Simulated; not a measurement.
# Cu3Pt (111): surface energy and levels, part 3 of 3

This session takes Cu3Pt and sets out to cut the (111) surface, relax it and get its surface energy and levels.

DFT PBEsol, scalar-relativistic, plane waves, PAW. The steps go on from the part before.

## 5. Relaxing the (111) slab

Contents of input.yaml:

```yaml
crystal:
  lattice:
    - [5.1852097767, 0.0, 0.0]
    - [-2.5926048883, 4.4905233906, 0.0]
    - [0.0, 0.0, 27.7011181622]
  atoms:
    - { symbol: Cu, position: [0.1666666667, 0.8333333333, 0.2707471935] }
    - { symbol: Cu, position: [0.1666666667, 0.3333333333, 0.2707471935] }
    - { symbol: Cu, position: [0.6666666667, 0.8333333333, 0.2707471935] }
    - { symbol: Pt, position: [0.6666666667, 0.3333333333, 0.2707471935] }
    - { symbol: Cu, position: [0.8333333333, 0.1666666667, 0.3471647957] }
    - { symbol: Cu, position: [0.8333333333, 0.6666666667, 0.3471647957] }
    - { symbol: Cu, position: [0.3333333333, 0.1666666667, 0.3471647957] }
    - { symbol: Pt, position: [0.3333333333, 0.6666666667, 0.3471647957] }
    - { symbol: Cu, position: [0.5, 0.5, 0.4235823978] }
    - { symbol: Cu, position: [0.5, 0.0, 0.4235823978] }
    - { symbol: Cu, position: [0.0, 0.5, 0.4235823978] }
    - { symbol: Pt, position: [0.0, 0.0, 0.4235823978] }
    - { symbol: Cu, position: [0.1666666667, 0.8333333333, 0.5] }
    - { symbol: Cu, position: [0.1666666667, 0.3333333333, 0.5] }
    - { symbol: Cu, position: [0.6666666667, 0.8333333333, 0.5] }
    - { symbol: Pt, position: [0.6666666667, 0.3333333333, 0.5] }
    - { symbol: Cu, position: [0.8333333333, 0.1666666667, 0.5764176022] }
    - { symbol: Cu, position: [0.8333333333, 0.6666666667, 0.5764176022] }
    - { symbol: Cu, position: [0.3333333333, 0.1666666667, 0.5764176022] }
    - { symbol: Pt, position: [0.3333333333, 0.6666666667, 0.5764176022] }
    - { symbol: Cu, position: [0.5, 0.5, 0.6528352043] }
    - { symbol: Cu, position: [0.5, 0.0, 0.6528352043] }
    - { symbol: Cu, position: [0.0, 0.5, 0.6528352043] }
    - { symbol: Pt, position: [0.0, 0.0, 0.6528352043] }
    - { symbol: Cu, position: [0.1666666667, 0.8333333333, 0.7292528065] }
    - { symbol: Cu, position: [0.1666666667, 0.3333333333, 0.7292528065] }
    - { symbol: Cu, position: [0.6666666667, 0.8333333333, 0.7292528065] }
    - { symbol: Pt, position: [0.6666666667, 0.3333333333, 0.7292528065] }
basis:
  ecutwfc: 420
kpoints:
  mp_grid: { grid: [9, 9, 1] }
hamiltonian:
  xc: pbesol
scf:
  occupations: { method: gaussian, width: 0.1 }
output:
  forces: true
  eigenvalues: true
  write_density: true
  write_potential: true
  elf: true
  volumetric_format: npy
relax:
  adjacent_minimum: "off"
  f_tol: 0.02
  max_steps: 60
efield:
  axis: 3
  dipole_correction: true
```

Run with:

```bash
$ dft run input.yaml --threads 4 --pin off --max-ram 10240MiB --backend cpu --events-out ev --progress --plain --runs-dir out
```

The program printed:

```text
Warning: RAYON_NUM_THREADS=4 ignored (pool sized by the plan → 4); use --threads N
Engine: dft, x86_64-unknown-linux-gnu
Pseudopotentials: kind: paw
Pseudopotential: Cu, paw, valence charge 19, recommended cutoff 420 eV (normal), Cu.paw
Pseudopotential: Pt, paw, valence charge 18, recommended cutoff 420 eV (normal), Pt.paw
Functional definition: PBEsol
  exchange = pbesol_x
  correlation = pbesol_c
Crystal: 28 atoms, lattice volume = 645.001 Å³
Basis set: ecut = 420 eV, 12591 PW (Γ), exchange–correlation on 72×72×384 points (8 copies of the dense FFT grid, shifted against one another)
Bands: 315, of which v1, the nominal top of the filled ones, is band 263 counted from 1 (262 counted from 0)
Symmetry: 6 space group operations
k-points: 12 of 81 (time reversal used)
Non-local potential: Cu, projectors of the file, l = 0: 3, l = 1: 2, l = 2: 3, l = 3: 1
Non-local potential: Pt, projectors of the file, l = 0: 3, l = 1: 2, l = 2: 2, l = 3: 1
PAW form: soft (Blöchl's): semilocal exchange-correlation on the pseudo side does not see the compensation charge
PAW frozen core: Cu, regenerated for the run's functional, and the local potential with it (the file was generated under x = pbe(κ = 0.804, μ = 0.2195149727645171), c = pbe(β = 0.06672455060314922))
PAW frozen core: Pt, regenerated for the run's functional, and the local potential with it (the file was generated under x = pbe(κ = 0.804, μ = 0.2195149727645171), c = pbe(β = 0.06672455060314922))
PAW one-centre angular grid: Cu, 590 points (default); XC on 64 Gauss nodes
PAW one-centre angular grid: Pt, 590 points (default); XC on 64 Gauss nodes
Initial density: superposition of atomic densities (neutral atoms: chi_scale 0, normalization atom), corrected by the library's trained network
Initial wavefunctions: pseudopotential atomic-orbital guess
Functional: x = pbesol(κ = 0.804, μ = 0.12345679012345678), c = pbesol(β = 0.046)
SCF iter   1: F=—  HF=-225049.672019 eV  |F-HF|=—  |Δ(HF+E_count)|=         —  Δρ=1.40e-2  dr2=9.15e-1  ethr=1.77e-3  p=0.000 e·Å  D=8.14e-13 V/Å  ΔV_dip=-0.00 eV  dr2_dipole=1.80e-7  V_vac-E_F(+/−)=4.99/4.99 eV  ⟨swp⟩=6.9  Hψ=14601  notcnv=0  defer=345
efield: sawtooth ramp at fractional position 0.9500 (placed from the atoms, in the widest stretch of the axis that holds none; the zero of the levels goes with the place), width 0.1000; the density the first Hamiltonian is built on has a dipole p = 0.000 e·Å; the dipole correction subtracts the counter field D = 8.14e-13 V/Å, which shifts the + side's vacuum level by -0.00 eV against the − side's; the planar-averaged density in the ramp window peaks in size at 5.5e-5 e/Å³
preconditioner: auto → LDOS  [metal: Δε(μ)=0.019 eV  Ē_g=8.688 eV  σ=0.100 eV  W_gap=0.11  n_scr=190 (ndim 8)  ℏωp=25.4 eV  f_vac=0.437  D(μ)=11.39/eV (n_scr^D=68)  β→1.0]
SCF iter   2: F=—  HF=-225050.614755 eV  |F-HF|=—  |Δ(HF+E_count)|=   9.43e-1  Δρ=3.41e-2  dr2=4.12e0  ethr=1.74e-4  p=-0.000 e·Å  D=-7.22e-6 V/Å  ΔV_dip=0.00 eV  dr2_dipole=9.63e-8  V_vac-E_F(+/−)=5.20/5.20 eV  ⟨swp⟩=2.1  Hψ=7610  notcnv=0  defer=528
SCF iter   3: F=—  HF=-225049.591621 eV  |F-HF|=—  |Δ(HF+E_count)|=    1.02e0  Δρ=4.30e-3  dr2=9.08e-2  ethr=1.74e-4  p=-0.000 e·Å  D=-2.60e-6 V/Å  ΔV_dip=0.00 eV  dr2_dipole=1.66e-7  V_vac-E_F(+/−)=5.09/5.09 eV  ⟨swp⟩=2.2  Hψ=6508  notcnv=0  defer=528
SCF iter   4: F=—  HF=-225049.572397 eV  |F-HF|=—  |Δ(HF+E_count)|=   1.92e-2  Δρ=9.14e-4  dr2=3.56e-3  ethr=1.73e-5  p=-0.000 e·Å  D=-3.23e-6 V/Å  ΔV_dip=0.00 eV  dr2_dipole=6.25e-9  V_vac-E_F(+/−)=5.09/5.09 eV  ⟨swp⟩=2.0  Hψ=6100  notcnv=0  defer=525
SCF iter   5: F=—  HF=-225049.573522 eV  |F-HF|=—  |Δ(HF+E_count)|=   1.13e-3  Δρ=3.90e-4  dr2=6.89e-4  ethr=6.78e-7  p=-0.000 e·Å  D=-1.42e-6 V/Å  ΔV_dip=0.00 eV  dr2_dipole=1.65e-8  V_vac-E_F(+/−)=5.09/5.09 eV  ⟨swp⟩=2.1  Hψ=6401  notcnv=0  defer=525
SCF iter   6: F=—  HF=-225049.573467 eV  |F-HF|=—  |Δ(HF+E_count)|=   5.49e-5  Δρ=5.63e-5  dr2=2.95e-5  ethr=1.31e-7  p=-0.000 e·Å  D=-1.20e-6 V/Å  ΔV_dip=0.00 eV  dr2_dipole=3.98e-9  V_vac-E_F(+/−)=5.09/5.09 eV  ⟨swp⟩=2.7  Hψ=5293  notcnv=0  defer=525
SCF iter   7: F=—  HF=-225049.573496 eV  |F-HF|=—  |Δ(HF+E_count)|=   2.89e-5  Δρ=3.40e-5  dr2=1.03e-5  ethr=1.90e-9  p=-0.000 e·Å  D=-5.38e-7 V/Å  ΔV_dip=0.00 eV  dr2_dipole=7.14e-10  V_vac-E_F(+/−)=5.09/5.09 eV  ⟨swp⟩=23.3  Hψ=46123  notcnv=0
SCF iter   8: F=-225049.573498 eV  HF=-225049.573499 eV  |F-HF|=8.59e-7  |Δ(HF+E_count)|=   3.01e-6  Δρ=1.99e-5  dr2=1.70e-6  ethr=1.90e-9  p=-0.000 e·Å  D=-1.72e-7 V/Å  ΔV_dip=0.00 eV  dr2_dipole=4.77e-12  V_vac-E_F(+/−)=5.09/5.09 eV  ⟨swp⟩=16.2  Hψ=38234  notcnv=0
SCF 1 converged in 8 iterations: F = -225049.573498 eV  dr2 = 1.70e-6
relax step   1: F+E_penalty+E_count = -225049.57349850 eV  Δ(F+E_penalty+E_count) = +0.000e0 eV  max|allowed force component| = 2.271e-1 eV/Å  Δτ_max = 0.0000 Å  (8 SCF iters, dr2 threshold 1.00e-5 eV, accepted)
[... 12 lines left out ...]
relax step   2: F+E_penalty+E_count = -225049.59081997 eV  Δ(F+E_penalty+E_count) = -1.732e-2 eV  max|allowed force component| = 1.371e-1 eV/Å  Δτ_max = 0.0308 Å  (6 SCF iters, dr2 threshold 3.22e-6 eV, accepted)
[... 19 lines left out ...]
relax step   4: F+E_penalty+E_count = -225049.59988925 eV  Δ(F+E_penalty+E_count) = -3.743e-4 eV  max|allowed force component| = 5.675e-3 eV/Å  Δτ_max = 0.0034 Å  (6 SCF iters, accepted)
WARN: The output density's exchange-correlation potential varies sharply where the density is thin. Do not read a vacuum level from v_tot or v_xc, or from such a field of the output density. On a cell that repeats whose density bears no net charge and no dipole along the vacuum's axis use v_es (v_loc + v_h of the components); under efield.dipole_correction with no amplitude use v_es + v_field, which holds any external_charges[].barrier, or the levels of the report's work_function block, which leave it out; under a non-zero efield.amplitude the vacuum is tilted and has no level; on a cell that repeats and bears such a dipole with no correction it is tilted too, and efield.dipole_correction with no amplitude gives each side of its ramp a level where efield: is served; in a cell that repeats whose density bears a net charge (total_charge, or a fill off its count) it is curved and has none; of a slab under crystal.periodic whose density bears no net charge use v_es, which has a level on each side, short of where the two are joined; of another it falls or rises all the way out and has none; of a slab beside external_charges read slab_vacuum_level instead, which it has where they leave it neutral. The grid or the basis barely resolves most such structure, and the values can differ between equally converged runs; as a rule a tighter scf.convergence.dr2_threshold does not remove it. Where the density itself ripples (under the LDA too) a higher basis.ecutwfc lessens it. The files hold the spikes' plane waves up to the density's cutoff. Files: v_tot_of_output_density and the like, and their columns of v_z.tsv (output.write_potential); v_xc_of_output_density and the like, and their columns of v_comp_z.tsv (output.write_potential_components). Measured: with its Gaussian average of σ = 0.25 Å subtracted twice, the exchange-correlation potential is over 0.1 eV at 787 of the grid points where the equally averaged density (valence and model cores) is under 1e-3 e/Å³, and 0.620 eV at the most among them, at an averaged density of 1.7e-8 e/Å³. The input density's (outcome.potential() and, of a run that writes arrays, v_tot and v_xc) is over 0.1 eV, so measured, at 33 points of its own thin density, 0.251 eV at the most. See output.write_potential in the manual, Limitations
SCF converged after 6 iterations
Free energy (F): -225049.599889 eV
Harris-Foulkes:  -225049.599889 eV  (|F-HF|=1.15e-8)
Internal energy: -225049.546780 eV  (E = F + TS)
E sigma→0 (E₀):  -225049.573335 eV
Entropy (-TS):   -0.053109 eV (-1.897 meV/atom)
Fermi energy:    7.740277 eV
Dipole field:    D = -0.000002 V/Å  (p = -0.000006 e·Å, saw-weighted, corrected)
Work function:   Φ+ = 5.0804 eV   Φ− = 5.0804 eV
Levels:          The Fermi level and band energies are counted from a zero that moves with the ramp; work functions are not
--- Per-component energies (eV) ---
  E_band       = -13777.584070
  E_kinetic    = 10780.666186
  E_local      = -1193757.767952  (includes V_loc(G=0)·N_el)
  E_nonlocal   = 9676.639317
  E_hartree    = 587790.855383
  E_xc         = -3689.658120
  E_vxc        = -4536.791652  (∫ρ·V_xc dr)
  E_paw        = -99393.110106  (= ΣΔE_a)
  E_vpaw       = -11522.139517  (= ΣTr[D̂ρ^β])
  E_aug_tail   = 0.006557  (compensation charges beyond the density's cutoff)
  E_efield     = 0.000000  (sawtooth field / dipole correction)
  E_vefield    = 0.000000  (∫n·V_field dr)
  E_ewald      = 463536.482840
  E_core_change = 6.339114  (= ΣΔE_core)
  E_smearing   = -0.053109  (= −TS)
  E_closure    = -0.000000  (closes the sum)
  Σ components = -225049.599889   (vs F -225049.599889, Δ=0.00e0)
--- Forces (eV/Å), atoms counted from 1 ---
  atom   1  Cu     0.00040123    -0.00023165     0.00038093
  atom   2  Cu     0.00000000     0.00046330     0.00038093
  atom   3  Cu    -0.00040123    -0.00023165     0.00038093
  atom   4  Pt     0.00000000     0.00000000     0.00206506
  atom   5  Cu     0.00200893    -0.00115986     0.00071813
  atom   6  Cu     0.00000000     0.00231971     0.00071813
  atom   7  Cu    -0.00200893    -0.00115986     0.00071813
  atom   8  Pt     0.00000000     0.00000000    -0.00567445
  atom   9  Cu     0.00119289    -0.00068872     0.00003294
  atom  10  Cu     0.00000000     0.00137743     0.00003294
  atom  11  Cu    -0.00119289    -0.00068872     0.00003294
  atom  12  Pt    -0.00000000    -0.00000000     0.00270448
  atom  13  Cu     0.00000002    -0.00000001     0.00000008
  atom  14  Cu     0.00000000     0.00000002     0.00000008
  atom  15  Cu    -0.00000002    -0.00000001     0.00000008
  atom  16  Pt     0.00000000    -0.00000000     0.00000007
  atom  17  Cu    -0.00119292     0.00068873    -0.00003274
  atom  18  Cu    -0.00000000    -0.00137746    -0.00003274
  atom  19  Cu     0.00119292     0.00068873    -0.00003274
  atom  20  Pt     0.00000000     0.00000000    -0.00270424
  atom  21  Cu    -0.00200895     0.00115987    -0.00071802
  atom  22  Cu    -0.00000000    -0.00231974    -0.00071802
  atom  23  Cu     0.00200895     0.00115987    -0.00071802
  atom  24  Pt    -0.00000000    -0.00000000     0.00567462
  atom  25  Cu    -0.00040126     0.00023167    -0.00038067
  atom  26  Cu    -0.00000000    -0.00046333    -0.00038067
  atom  27  Cu     0.00040126     0.00023167    -0.00038067
  atom  28  Pt    -0.00000000    -0.00000000    -0.00206548
  max |Σ_I F_I| component: 2.01e-6 eV/Å
--- Band table (eV; the first three rows and the last of 12) ---
[... 4 lines left out ...]
--- Relaxed structure (4 steps of the walk, 4 accepted, 0 SCFs on fresh bases) ---
  F+E_penalty+E_count = -225049.59988925 eV   max|allowed force component| = 5.675e-3 eV/Å
  atoms:
    - { symbol: Cu, position: [0.16382041881724796, 0.8361795811827519, 0.271804745575993] }
    - { symbol: Cu, position: [0.16382041881724807, 0.32764083763449614, 0.271804745575993] }
    - { symbol: Cu, position: [0.672359162365504, 0.8361795811827519, 0.271804745575993] }
    - { symbol: Pt, position: [0.6666666666666666, 0.3333333333333334, 0.27217806147648943] }
    - { symbol: Cu, position: [0.8334585009662553, 0.16654149903374477, 0.3475494265471651] }
    - { symbol: Cu, position: [0.8334585009662554, 0.6669170019325107, 0.3475494265471651] }
    - { symbol: Cu, position: [0.33308299806748937, 0.1665414990337448, 0.3475494265471651] }
    - { symbol: Pt, position: [0.3333333333333333, 0.6666666666666666, 0.34748563917775294] }
    - { symbol: Cu, position: [0.49986620191538206, 0.5001337980846179, 0.4237048976390118] }
    - { symbol: Cu, position: [0.499866201915382, -0.00026759616923569717, 0.4237048976390118] }
    - { symbol: Cu, position: [0.00026759616923582863, 0.500133798084618, 0.4237048976390118] }
    - { symbol: Pt, position: [3.5141739638286035e-17, 9.116929790660695e-17, 0.42356399496508984] }
    - { symbol: Cu, position: [0.16666666649823264, 0.8333333335017672, 0.5000000009064558] }
    - { symbol: Cu, position: [0.16666666649823275, 0.33333333299646556, 0.5000000009064558] }
    - { symbol: Cu, position: [0.6666666670035346, 0.8333333335017672, 0.5000000009064558] }
    - { symbol: Pt, position: [0.6666666666666666, 0.3333333333333334, 0.5000000001019373] }
    - { symbol: Cu, position: [0.8334671310830483, 0.16653286891695193, 0.5762951027115382] }
    - { symbol: Cu, position: [0.8334671310830482, 0.6669342621660964, 0.5762951027115382] }
    - { symbol: Cu, position: [0.33306573783390364, 0.1665328689169519, 0.5762951027115382] }
    - { symbol: Pt, position: [0.3333333333333333, 0.6666666666666666, 0.5764360056347015] }
    - { symbol: Cu, position: [0.49987483286916445, 0.5001251671308357, 0.6524505729389378] }
    - { symbol: Cu, position: [0.49987483286916423, -0.00025033426167105543, 0.6524505729389378] }
    - { symbol: Cu, position: [0.0002503342616711757, 0.5001251671308357, 0.6524505729389378] }
    - { symbol: Pt, position: [3.5022150788430453e-17, 9.116929790660695e-17, 0.6525143604063289] }
    - { symbol: Cu, position: [0.16951291520794215, 0.8304870847920577, 0.7281952534373022] }
    - { symbol: Cu, position: [0.16951291520794218, 0.3390258304158844, 0.7281952534373022] }
    - { symbol: Cu, position: [0.6609741695841156, 0.8304870847920578, 0.7281952534373022] }
    - { symbol: Pt, position: [0.6666666666666666, 0.3333333333333334, 0.7278219389684863] }
```

Run time: 9.9 min. Hardware: 4 threads of Intel Xeon at 2.70GHz, shared host; peak memory 4.6 GiB.

Relaxation path:

| step | energy from step 1 (eV/cell) | largest force component (eV/Å) |
| --- | --- | --- |
| 1 | 0.0000 | 0.2271 |
| 2 | -0.0173 | 0.1371 |
| 3 | -0.0260 | 0.0211 |
| 4 | -0.0264 | 0.0057 |

Step 1 is the start.

This gives work function 5.08 eV.

Plane-averaged electrostatic potential energy of an electron across the slab, counted from the Fermi level:

(z (Å), V (eV)): (1.73, 5.08), (2.31, 5.08), (2.60, 5.08), (3.17, 5.08), (3.75, 5.08), (4.33, 5.07), (4.62, 5.06), (5.19, 4.99), (5.77, 4.65), (6.06, 4.13), (6.64, 0.14), (7.21, -15.58), (7.79, -16.83), (8.08, -9.25), (8.66, -0.34), (9.23, -13.93), (9.52, -18.98), (10.10, -11.65), (10.68, -0.03), (11.25, -11.37), (11.54, -18.01), (12.12, -14.16), (12.70, -0.31), (12.98, -1.31), (13.56, -16.40), (14.14, -16.40), (14.72, -1.31), (15.00, -0.31), (15.58, -14.16), (16.16, -18.01), (16.45, -11.37), (17.02, -0.03), (17.60, -11.65), (18.18, -18.98), (18.47, -13.93), (19.04, -0.34), (19.62, -9.25), (19.91, -16.83), (20.49, -15.58), (21.06, 0.14), (21.64, 4.13), (21.93, 4.65), (22.51, 4.99), (23.08, 5.06), (23.37, 5.07), (23.95, 5.08), (24.53, 5.08), (25.10, 5.08), (25.39, 5.08), (25.97, 5.08)

Density in a lattice plane of the grid's cell (edges 5.19 and 27.70 Å, at 0.328 of the third edge), which holds Cu and Pt.

Values in e/Å³, 12 rows by 6 columns:
```
 0.00  0.00  0.00  0.00  0.00  0.00
 0.00  0.01  0.00  0.00  0.00  0.00
 0.31  4.03  0.32  0.66  4.78  0.66
 0.49  0.26  0.47  0.47  0.23  0.45
 0.69  0.24  0.91  0.67  0.20  0.90
 0.77 52.96  0.83  1.67 11.42  1.63
 0.67  0.25  0.63  0.64  0.20  0.61
 0.50  0.25  0.63  0.49  0.23  0.61
 0.31  4.08  0.32  0.67  4.78  0.66
 0.00  0.01  0.00  0.00  0.00  0.00
 0.00  0.00  0.00  0.00  0.00  0.00
 0.00 -0.01  0.00  0.00  0.00  0.00
```
Columns run along the first of these edges and rows up along the second, over one cell in 6 and 12 even steps from the bottom left corner. Atoms in the plane (fractional): Cu at (0.16, 0.27), Pt at (0.67, 0.27), Cu at (0.17, 0.50), Pt at (0.67, 0.50), Cu at (0.17, 0.73), Pt at (0.67, 0.73).

ELF in the same plane.

Ten even steps from ' ' (0.00) to '@' (0.87):
```
            
            
            
            
..--::--**--
::::::--++--
::--....::..
..::....::..
::--::::--::
..@@..==##==
::--::::--::
::::::::::..
..--::::::::
::::::--++--
..--::--**--
            
            
            
            
            
```
Columns run along the first of these edges and rows up along the second, over one cell in 6 and 20 even steps from the bottom left corner. Atoms in the plane (fractional): Cu at (0.16, 0.27), Pt at (0.67, 0.27), Cu at (0.17, 0.50), Pt at (0.67, 0.50), Cu at (0.17, 0.73), Pt at (0.67, 0.73).

Both are smooth fields of the valence electrons: close to the nuclei they are not physical.

## 6. What the (111) slab gives

The surface energy is (E_slab − N·E_bulk) / 2A, with N = 28 atoms and A = 23.28 Å².

|  | as cut | relaxed |
| --- | --- | --- |
| surface energy, mean of both faces | 1.74 J/m² | 1.73 J/m² |
| work function | 5.09 eV | 5.08 eV |
| dipole along +c (e·Å/cell) | 0.000 | 0.000 |

How the layers moved (bottom to top):

| plane | atoms | spacing to the next, as cut (Å) | relaxed (Å) | change (%) | rumpling (Å) |
| --- | --- | --- | --- | --- | --- |
| 1 | Cu3Pt | 2.117 | 2.095 | -1.0 | 0.010 |
| 2 | Cu3Pt | 2.117 | 2.109 | -0.4 | 0.002 |
| 3 | Cu3Pt | 2.117 | 2.114 | -0.1 | 0.004 |
| 4 | Cu3Pt | 2.117 | 2.114 | -0.1 | 0.000 |
| 5 | Cu3Pt | 2.117 | 2.109 | -0.4 | 0.004 |
| 6 | Cu3Pt | 2.117 | 2.095 | -1.0 | 0.002 |
| 7 | Cu3Pt |  |  |  | 0.010 |

## 7. Summary of results

The summary covers parts 1 to 3.

| quantity | value |
| --- | --- |
| surface energy, (111), cut with Cu3Pt on top | 1.73 J/m² |
| work function, (111), cut with Cu3Pt on top | 5.08 eV |

What this shows: The outermost spacing of (111) contracts by 1.0 %, and relaxation gains 0.009 J/m² a face. The runs treat Pt without spin-orbit coupling.
